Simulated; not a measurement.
**ClH₃NOSi radical: a spread of methods and bases**

How do the results and run time of ClH₃NOSi radical respond when the settings are drawn wide?

Program: an electronic-structure code, Gaussian basis. Level of theory: the settings change from run to run. These are calculated values, not measurements.

**1. The geometry**

The structure was relaxed beforehand with PBE0-D4 in a triple-zeta def2 set.

SMILES `N[Si](O)Cl`, 7 atoms, charge 0, spin multiplicity 2.

Atoms are counted from 1 here; the program's logs count them from 0.

Bond lengths: N1–Si2 1.702 Å, N1–H5 1.007 Å, N1–H6 1.008 Å, Si2–O3 1.644 Å, Si2–Cl4 2.075 Å, O3–H7 0.959 Å. Angles: Si2–N1–H5 120.6°, Si2–N1–H6 120.0°, H5–N1–H6 112.6°, N1–Si2–O3 104.8°, N1–Si2–Cl4 106.6°, O3–Si2–Cl4 113.4°, Si2–O3–H7 116.2°.

**2. RPBE/aug-cc-pVDZ**

This run has D3(BJ) with three-body dispersion.

in.yaml reads:

```yaml
crystal:
  periodic: [false, false, false]
  atoms:
    - {symbol: N, position_ang: [-0.447466, 1.069777, 0.302650]}
    - {symbol: Si, position_ang: [0.431300, -0.174723, -0.456054]}
    - {symbol: O, position_ang: [0.600644, -1.333256, 0.697375]}
    - {symbol: Cl, position_ang: [-0.699560, -0.791500, -2.082633]}
    - {symbol: H, position_ang: [-0.895866, 1.786742, -0.243488]}
    - {symbol: H, position_ang: [-0.176115, 1.392687, 1.217838]}
    - {symbol: H, position_ang: [1.248363, -2.017726, 0.518612]}
basis:
  gaussian: {orbitals: aug-cc-pVDZ}
magnetization: {spin_polarized: true, initial_magnetization: 1}
hamiltonian: {xc: {name: RPBE}, dispersion: d3bjatm}
```

Started as:

```sh
$ dft run in.yaml --threads 4 --pin off --events-out ev --progress --plain --max-ram 10444MiB
```

Log:

```text
Functional definition: RPBE
  name "RPBE"
  cite "Hammer, Hansen & Nørskov, Phys. Rev. B 59, 7413 (1999) doi:10.1103/PhysRevB.59.7413"
  cite "Perdew, Burke & Ernzerhof, Phys. Rev. Lett. 77, 3865 (1996) doi:10.1103/PhysRevLett.77.3865"
  parameter kappa = 0.804
  parameter beta = 0.06672455060314922
  exchange = rpbe_x(kappa = kappa, mu = beta*pi^2/3)
  correlation = pbe_c(beta = beta)
1249 factors; their error is unknown
mean field evaluation 1: about -23971.1056 eV, gradient 6.4e1 eV
mean field evaluation 2: about -23873.5254 eV, gradient 1.4e2 eV
mean field evaluation 4: about -23985.8375 eV, gradient 1.5e1 eV
mean field evaluation 8: about -23986.8110 eV, gradient 1.4e-1 eV
mean field evaluation 16: about -23986.7557 eV, gradient 4.5e-4 eV
mean field -23986.75568057 eV, -881.4970124541 hartree, gradient 1.9e-5 eV, S^2 0.752102; 0 other end points of the search recorded, 0 dependent functions left out
reference -23986.75574486 eV, -881.4970148165 hartree; 25, 24 occupied and 102, 103 virtual orbitals, 1249 factors
Total energy: -23987.79703754 eV, -881.5352816170 hartree
```

Run time: 1.9 s. Hardware: 4 threads of Arm Neoverse V2, shared host.

⟨S²⟩ 0.752.

**3. r2SCAN50/cc-pVTZ-DK**

Options: atoms shaken by 0.08 Å.

in.yaml reads:

```yaml
crystal:
  periodic: [false, false, false]
  atoms:
    - {symbol: N, position_ang: [-0.509252, 1.306363, 0.282502]}
    - {symbol: Si, position_ang: [0.474006, -0.229064, -0.402499]}
    - {symbol: O, position_ang: [0.612233, -1.411863, 0.732794]}
    - {symbol: Cl, position_ang: [-0.740423, -0.763136, -2.044045]}
    - {symbol: H, position_ang: [-0.928409, 1.860350, -0.354204]}
    - {symbol: H, position_ang: [-0.148095, 1.410743, 1.150910]}
    - {symbol: H, position_ang: [1.361380, -1.833509, 0.476461]}
basis:
  gaussian: {orbitals: cc-pVTZ-DK}
magnetization: {spin_polarized: true, initial_magnetization: 1}
hamiltonian: {xc: {name: r2SCAN50}}
```

Launched as before.

Log:

```text
Functional definition: r2SCAN50
  name "r2SCAN50"
  cite "Bursch, Neugebauer, Ehlert & Grimme, J. Chem. Phys. 156, 134105 (2022) doi:10.1063/5.0086040"
  cite "Furness, Kaplan, Ning, Perdew & Sun, J. Phys. Chem. Lett. 11, 8208 (2020) doi:10.1021/acs.jpclett.0c02405"
  cite "Furness, Kaplan, Ning, Perdew & Sun, J. Phys. Chem. Lett. 11, 9248 (2020) doi:10.1021/acs.jpclett.0c03077"
  parent r2scan
  parameter a = 0.5
  parameter k0 = 0.174
  parameter k1 = 0.065
  parameter a1 = 4.9479
  exchange = (1 - a)*r2scan_x(k0 = k0, k1 = k1, a1 = a1) + a*exact_x
  correlation = r2scan_c
1231 factors; their error is unknown
mean field evaluation 1: about -24034.2261 eV, gradient 4.5e1 eV
mean field evaluation 2: about -24029.4682 eV, gradient 5.5e1 eV
mean field evaluation 4: about -24041.7880 eV, gradient 2.3e0 eV
mean field evaluation 8: about -24041.8167 eV, gradient 7.3e-2 eV
mean field evaluation 16: about -24042.0755 eV, gradient 1.9e-3 eV
mean field -24042.07549868 eV, -883.5299782722 hartree, gradient 4.4e-5 eV, S^2 0.758575; 0 other end points of the search recorded, 0 dependent functions left out
reference -24042.07550499 eV, -883.5299785042 hartree; 25, 24 occupied and 145, 146 virtual orbitals, 1231 factors
Total energy: -24042.07550499 eV, -883.5299785042 hartree
Relativity: scalar
```

Wall time 5.5 s (4 threads of Arm Neoverse V2, shared host); peak memory 0.53 GiB.

⟨S²⟩ 0.759.

**4. HF/def2-TZVP**

in.yaml reads:

```yaml
crystal:
  periodic: [false, false, false]
  atoms:
    - {symbol: N, position_ang: [-0.447466, 1.069777, 0.302650]}
    - {symbol: Si, position_ang: [0.431300, -0.174723, -0.456054]}
    - {symbol: O, position_ang: [0.600644, -1.333256, 0.697375]}
    - {symbol: Cl, position_ang: [-0.699560, -0.791500, -2.082633]}
    - {symbol: H, position_ang: [-0.895866, 1.786742, -0.243488]}
    - {symbol: H, position_ang: [-0.176115, 1.392687, 1.217838]}
    - {symbol: H, position_ang: [1.248363, -2.017726, 0.518612]}
basis:
  gaussian: {orbitals: def2-TZVP}
magnetization: {spin_polarized: true, initial_magnetization: 1}
hamiltonian: {xc: {name: HF}}
```

The command is unchanged.

Log:

```text
Functional definition: HF
  name "HF"
  cite "Fock, Z. Phys. 61, 126 (1930) doi:10.1007/BF01340294"
  parent pbe
  exchange = exact_x
  correlation = 0
1126 factors; their error is unknown
mean field evaluation 1: about -23932.3337 eV, gradient 3.3e1 eV
mean field evaluation 2: about -23935.2856 eV, gradient 2.1e1 eV
mean field evaluation 4: about -23936.8761 eV, gradient 1.1e0 eV
mean field evaluation 8: about -23936.8912 eV, gradient 9.7e-2 eV
mean field -23937.24306554 eV, -879.6774574124 hartree, gradient 2.4e-5 eV, S^2 0.755494; 0 other end points of the search recorded, 0 dependent functions left out
reference -23937.24306554 eV, -879.6774574124 hartree; 25, 24 occupied and 129, 130 virtual orbitals, 1126 factors
Total energy: -23937.24306554 eV, -879.6774574124 hartree
```

Run time: 1.1 s. Hardware: 4 threads of Arm Neoverse V2, shared host; peak memory 0.4 GiB.

⟨S²⟩ 0.755.

**5. PBE-QIDH/x2c-TZVPPall**

This run has charge +1, multiplicity 1, atoms shaken by 0.03 Å, high accuracy.

in.yaml reads:

```yaml
crystal:
  periodic: [false, false, false]
  atoms:
    - {symbol: N, position_ang: [-0.491023, 1.071386, 0.299642]}
    - {symbol: Si, position_ang: [0.402334, -0.181940, -0.485640]}
    - {symbol: O, position_ang: [0.552216, -1.299156, 0.697682]}
    - {symbol: Cl, position_ang: [-0.669660, -0.772886, -2.118396]}
    - {symbol: H, position_ang: [-0.932822, 1.791415, -0.187568]}
    - {symbol: H, position_ang: [-0.225147, 1.387643, 1.232704]}
    - {symbol: H, position_ang: [1.242519, -2.036647, 0.526369]}
basis:
  gaussian: {orbitals: x2c-TZVPPall}
total_charge: 1
hamiltonian: {xc: {name: PBE-QIDH}}
accuracy: high
```

Launched as before.

Log:

```text
Functional definition: PBE-QIDH
  name "PBE-QIDH"
  cite "Brémond, Sancho-García, Pérez-Jiménez & Adamo, J. Chem. Phys. 141, 031101 (2014) doi:10.1063/1.4890314"
  cite "Perdew, Burke & Ernzerhof, Phys. Rev. Lett. 77, 3865 (1996) doi:10.1103/PhysRevLett.77.3865"
  parameter a = 3^(-1/3)
  parameter c = 1/3
  exchange = (1 - a)*pbe_x + a*exact_x
  correlation = (1 - c)*pbe_c + c*(mp2_os + mp2_ss)
3161 factors; integrals over basis functions are off by at most 3.1e-8 eV
mean field evaluation 1: about -24005.1638 eV, gradient 7.7e1 eV
mean field evaluation 2: about -24005.3225 eV, gradient 7.7e1 eV
mean field evaluation 4: about -24015.7400 eV, gradient 6.9e0 eV
mean field evaluation 8: about -24015.8747 eV, gradient 3.4e-1 eV
mean field evaluation 16: about -24015.8755 eV, gradient 1.3e-3 eV
mean field -24015.87547837 eV, -882.5671452850 hartree, gradient 9.5e-8 eV, S^2 0.000000; 0 other end points of the search recorded, 0 dependent functions left out
12 core orbitals not correlated: weight in the atoms' cores, before any rotation towards them, 1.000 or more for the frozen orbitals, at most 0.000 for the correlated occupied ones
reference -24015.87547937 eV, -882.5671453218 hartree; 12, 12 occupied and 164, 164 virtual orbitals, 3161 factors
second order -23.01631129 eV of doubles, -0.00000000 eV of singles
Total energy: -24023.54758314 eV, -882.8490899348 hartree
Relativity: scalar
```

Wall time 9 s (4 threads of Arm Neoverse V2, shared host); peak memory 0.9 GiB.

**6. wPBEh/ANO-RCC-VTZP**

Options: the search for lower states set to full.

in.yaml reads:

```yaml
crystal:
  periodic: [false, false, false]
  atoms:
    - {symbol: N, position_ang: [-0.447466, 1.069777, 0.302650]}
    - {symbol: Si, position_ang: [0.431300, -0.174723, -0.456054]}
    - {symbol: O, position_ang: [0.600644, -1.333256, 0.697375]}
    - {symbol: Cl, position_ang: [-0.699560, -0.791500, -2.082633]}
    - {symbol: H, position_ang: [-0.895866, 1.786742, -0.243488]}
    - {symbol: H, position_ang: [-0.176115, 1.392687, 1.217838]}
    - {symbol: H, position_ang: [1.248363, -2.017726, 0.518612]}
basis:
  gaussian: {orbitals: ANO-RCC-VTZP}
magnetization: {spin_polarized: true, initial_magnetization: 1}
hamiltonian: {xc: {name: wPBEh}}
scf: {lower_state_search: full}
output: {forces: true}
```

Launched as before.

Log:

```text
Functional definition: wPBEh
  name "wPBEh"
  cite "Heyd, Scuseria & Ernzerhof, J. Chem. Phys. 118, 8207 (2003) doi:10.1063/1.1564060"
  cite "Krukau, Vydrov, Izmaylov & Scuseria, J. Chem. Phys. 125, 224106 (2006) doi:10.1063/1.2404663"
  cite "Heyd & Scuseria, J. Chem. Phys. 120, 7274 (2004) doi:10.1063/1.1668634"
  cite "Ernzerhof & Perdew, J. Chem. Phys. 109, 3313 (1998) doi:10.1063/1.476928"
  cite "Perdew, Burke & Ernzerhof, Phys. Rev. Lett. 77, 3865 (1996) doi:10.1103/PhysRevLett.77.3865"
  parent pbe
  parameter a = 0.25
  parameter omega = 0.11/bohr
  exchange = wpbe_x - a*pbe_x_sr(omega) + a*exact_x_sr(omega)
  correlation = pbe_c
1347 factors; their error is unknown
94 factors; integrals over basis functions are off by at most 2.2e-6 eV
mean field evaluation 1: about -24027.2187 eV, gradient 5.7e1 eV
mean field evaluation 2: about -23993.4793 eV, gradient 1.0e2 eV
mean field evaluation 4: about -24038.5640 eV, gradient 4.2e0 eV
mean field evaluation 8: about -24038.6491 eV, gradient 1.2e-1 eV
mean field evaluation 16: about -24038.7756 eV, gradient 4.1e-4 eV
mean field evaluation 32: about -24012.4578 eV, gradient 4.3e1 eV
mean field evaluation 64: about -24038.7756 eV, gradient 1.1e-2 eV
mean field evaluation 96: about -24010.3654 eV, gradient 8.2e1 eV
mean field -24038.77556538 eV, -883.4087079604 hartree, gradient 2.7e-5 eV, S^2 0.752494; 4 other end points of the search recorded, 0 dependent functions left out
the calculation of the forces begins
reference -24038.77563472 eV, -883.4087105088 hartree; 25, 24 occupied and 145, 146 virtual orbitals, 1347 factors
Total energy: -24038.77563472 eV, -883.4087105088 hartree
Relativity: scalar
Atom 0 at    -0.447466     1.069777     0.302650 Å, force    -0.060468     0.087287     0.063285 eV/Å
Atom 1 at     0.431300    -0.174723    -0.456054 Å, force     0.077272     0.098502    -0.118379 eV/Å
Atom 2 at     0.600644    -1.333256     0.697375 Å, force     0.085941    -0.193645     0.100995 eV/Å
Atom 3 at    -0.699560    -0.791500    -2.082633 Å, force    -0.048560    -0.030896    -0.071915 eV/Å
Atom 4 at    -0.895866     1.786742    -0.243488 Å, force     0.023992    -0.018382     0.033633 eV/Å
Atom 5 at    -0.176115     1.392687     1.217838 Å, force    -0.016460     0.004480    -0.040488 eV/Å
Atom 6 at     1.248363    -2.017726     0.518612 Å, force    -0.061717     0.052653     0.032871 eV/Å
Dipole moment:     0.248913     0.227493     0.228461 e Å
```

Wall time 15 s (4 threads of Arm Neoverse V2, shared host); peak memory 0.83 GiB.

Largest force 0.235 eV/Å, dipole 1.96 D, ⟨S²⟩ 0.752.

[end of part 1 of 2]
